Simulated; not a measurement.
# CH₃F₃GeO: inputs that go wrong

Aim: try 3 inputs for CH₃F₃GeO as typed, read how each ends, and find what has to change.

Computed with an electronic-structure code, Gaussian basis. Level: the settings change from run to run.

### Step 1. The geometry

The structure was relaxed beforehand with PBE0-D4 in a triple-zeta def2 set.

SMILES `FC(F)(F)[O][GeH3]`, 9 atoms, charge 0, spin multiplicity 1.

Atoms are counted from 1 here; the program's logs count them from 0.

Bond lengths: F1–C2 1.329 Å, C2–F3 1.351 Å, C2–F4 1.345 Å, C2–O5 1.319 Å, O5–Ge6 1.819 Å, Ge6–H7 1.530 Å, Ge6–H8 1.530 Å, Ge6–H9 1.527 Å. Angles: F1–C2–F3 107.5°, F1–C2–F4 107.4°, F1–C2–O5 110.4°, F3–C2–F4 106.0°, F3–C2–O5 112.6°, F4–C2–O5 112.7°, C2–O5–Ge6 122.0°, O5–Ge6–H7 107.1°, O5–Ge6–H8 107.7°, O5–Ge6–H9 101.7°, H7–Ge6–H8 112.8°, H7–Ge6–H9 113.0°, H8–Ge6–H9 113.5°.

As a file:

```xyz
9

F     2.2058   -0.3383   -1.2428
C     0.9279   -0.4110   -0.8853
F     0.2108    0.2855   -1.7945
F     0.5458   -1.6941   -1.0156
O     0.7683    0.0445    0.3424
Ge   -0.8736    0.4467    1.0151
H    -1.2610    1.8212    0.4659
H    -1.8378   -0.6597    0.5811
H    -0.5978    0.4592    2.5166
```

### Step 2. Input 1

in.yaml reads:

```yaml
crystal:
  periodic: [false, false, false]
  atoms:
    - {symbol: F, position_ang: [2.205826, -0.338307, -1.242812]}
    - {symbol: C, position_ang: [0.927917, -0.411026, -0.885312]}
    - {symbol: F, position_ang: [0.210764, 0.285506, -1.794513]}
    - {symbol: F, position_ang: [0.545799, -1.694127, -1.015640]}
    - {symbol: O, position_ang: [0.768316, 0.044450, 0.342448]}
    - {symbol: Ge, position_ang: [-0.873638, 0.446678, 1.015125]}
    - {symbol: H, position_ang: [-1.260975, 1.821166, 0.465898]}
    - {symbol: H, position_ang: [-1.837779, -0.659745, 0.581103]}
    - {symbol: H, position_ang: [-0.597829, 0.459206, 2.516605]}
basis:
  gaussian: {orbitals: def2-mTZVP}
total_charge: 1
magnetization: {spin_polarized: true, initial_magnetization: 2}
hamiltonian: {xc: {name: RPBE}, dispersion: d4}
output: {forces: true}
```

Run with:

```sh
$ dft run in.yaml --threads 4 --pin off --events-out ev --progress --plain --max-ram 10444MiB
```

The log of the run:

```text
Error: a molecule whose nuclei and cores have a total charge of 76 cannot have a net charge of 1 together with 2 unpaired electrons
```

It took 0.05 s on 4 threads of Arm Neoverse V1, shared host.

What is wrong: The program refused the input. The number of unpaired electrons doesn't fit the electron count. Fix: make charge and initial_magnetization agree: an even electron count takes an even number of unpaired electrons.

### Step 3. Input 2

in.yaml reads:

```yaml
crystal:
  periodic: [false, false, false]
  atoms:
    - {symbol: F, position_ang: [4.945127, -1.000816, -3.471241]}
    - {symbol: C, position_ang: [2.242030, -1.272389, -2.191441]}
    - {symbol: F, position_ang: [0.029030, 0.783712, -4.111830]}
    - {symbol: F, position_ang: [1.197649, -3.371821, -2.466783]}
    - {symbol: O, position_ang: [1.681304, 0.311202, 1.041904]}
    - {symbol: Ge, position_ang: [-1.625273, 1.117325, 2.284247]}
    - {symbol: H, position_ang: [-2.758905, 4.054353, 1.314908]}
    - {symbol: H, position_ang: [-4.450135, -1.364633, 1.591287]}
    - {symbol: H, position_ang: [-1.707080, 0.774481, 5.945588]}
basis:
  gaussian: {orbitals: def2-SVPD, point_charges: [{charge: 2.00, position_ang: [7.070, -0.732, -0.185]}]}
hamiltonian: {xc: {name: revPBE}, dispersion: d4}
output: {forces: true}
```

The command is unchanged.

The log of the run (excerpt; [...] marks lines left out):

```text
Functional definition: revPBE
  name "revPBE"
  cite "Zhang & Yang, Phys. Rev. Lett. 80, 890 (1998) doi:10.1103/PhysRevLett.80.890"
  cite "Perdew, Burke & Ernzerhof, Phys. Rev. Lett. 77, 3865 (1996) doi:10.1103/PhysRevLett.77.3865"
[...]
1510 factors; their error is unknown
[...]
mean field -67748.87055248 eV, -2489.7250709698 hartree, gradient 1.0e-8 eV, S^2 0.000000; 20 other end points of the search recorded, 0 dependent functions left out
[...]
reference -67748.87065188 eV, -2489.7250746229 hartree; 38, 38 occupied and 136, 136 virtual orbitals, 1510 factors
Total energy: -67749.03023361 eV, -2489.7309391431 hartree
Atom 0 at     4.945127    -1.000816    -3.471241 Å, force    -0.211616    -0.022563     1.426639 eV/Å
Atom 1 at     2.242030    -1.272389    -2.191441 Å, force    -1.072282    -2.350903    -0.890840 eV/Å
Atom 2 at     0.029030     0.783712    -4.111830 Å, force     0.228934    -0.183748     0.266705 eV/Å
Atom 3 at     1.197649    -3.371821    -2.466783 Å, force     1.491084     2.826531     0.476432 eV/Å
Atom 4 at     1.681304     0.311202     1.041904 Å, force    -0.596667     0.011539     0.048713 eV/Å
Atom 5 at    -1.625273     1.117325     2.284247 Å, force     0.223752     0.457336    -0.144176 eV/Å
Atom 6 at    -2.758905     4.054353     1.314908 Å, force     0.321548    -0.816458     0.225872 eV/Å
Atom 7 at    -4.450135    -1.364633     1.591287 Å, force     0.162635     0.136960     0.030076 eV/Å
Atom 8 at    -1.707080     0.774481     5.945588 Å, force     0.020134     0.022410    -0.483323 eV/Å
Dipole moment:    -4.972428     1.553654     4.404102 e Å
```

It took 78 s on 4 threads of Arm Neoverse V1, shared host.

Diagnosis: The run converged, but a converged run isn't a right one. The geometry is stretched to more than twice its size. The shortest distance is 2.36 Å (C2–F4), against 1.32 Å in the relaxed molecule. Its coordinates are also moved off the relaxed structure. Its energy is no property of the relaxed molecule. Fix: use the relaxed coordinates, and remove the point charge.

### Step 4. Input 3

in.yaml reads:

```yaml
crystal:
  periodic: [false, false, false]
  atoms:
    - {symbol: F, position_ang: [2.205826, -0.338307, -1.242812]}
    - {symbol: C, position_ang: [0.927917, -0.411026, -0.885312]}
    - {symbol: F, position_ang: [0.210764, 0.285506, -1.794513]}
    - {symbol: F, position_ang: [0.545799, -1.694127, -1.015640]}
    - {symbol: O, position_ang: [0.768316, 0.044450, 0.342448]}
    - {symbol: Ge, position_ang: [-0.873638, 0.446678, 1.015125]}
    - {symbol: H, position_ang: [-1.260975, 1.821166, 0.465898]}
    - {symbol: H, position_ang: [-1.837779, -0.659745, 0.581103]}
    - {symbol: H, position_ang: [-0.597829, 0.459206, 2.516605]}
basis:
  gaussian: {orbitals: x2c-TZVPPall, point_charges: [{charge: 1.00, position_ang: [6.287, 0.067, 0.680]}]}
magnetization: {spin_polarized: true, initial_magnetization: 2}
hamiltonian: {xc: {name: PBE0}, dispersion: d2}
output: {forces: true}
```

The command is unchanged.

The log of the run:

```text
Error: YAML parse error: error: line 16 column 45: hamiltonian.dispersion: `d2` is not `none`, `rvv10`, `d3bj`, `d3bjatm`, `d4` or a map `{method: …, s8: …, a1: …, a2_bohr: …}` (numbers without units, a2 in bohr) or `{method: …, functional: …}`
  --> <input>:16:45
   |
14 |   gaussian: {orbitals: x2c-TZVPPall, point_charges: [{charge: 1.00, position_ang: [6.287, 0.067, 0.680]}]}
15 | magnetization: {spin_polarized: true, initial_magnetization: 2}
16 | hamiltonian: {xc: {name: PBE0}, dispersion: d2}
   |                                             ^ hamiltonian.dispersion: `d2` is not `none`, `rvv10`, `d3bj`, `d3bjatm`, `d4` or a map `{method: …, s8: …, a1: …, a2_bohr: …}` (numbers without units, a2 in bohr) or `{method: …, functional: …}`
17 | output: {forces: true}
   |
```

Run time: 0.05 s. Hardware: 4 threads of Arm Neoverse V1, shared host.

What is wrong: The program refused the input. d2 isn't among the dispersion terms that the program offers. It also asks for charge 0 and multiplicity 3, another species or state than the molecule above. To mend it, name d3bj, d3bjatm, d4 or rvv10, or leave the key out, and remove the point charge, and set charge and spin to those of the species named.

### Step 5. How the tries ended

| input | level | ended | cause | time |
| --- | --- | --- | --- | --- |
| 1 | RPBE/def2-mTZVP | refused | the number of unpaired electrons doesn't fit the electron count | 0.05 s |
| 2 | revPBE/def2-SVPD | converged | the geometry is stretched to more than twice its size | 78 s |
| 3 | PBE0/x2c-TZVPPall | refused | d2 isn't among the dispersion terms that the program offers | 0.05 s |

2 refused, 1 converged. A refusal costs next to no computing time. The dangerous case is the input that converges on a wrong geometry, charge, spin, basis or grid: often only a look at the input shows it.
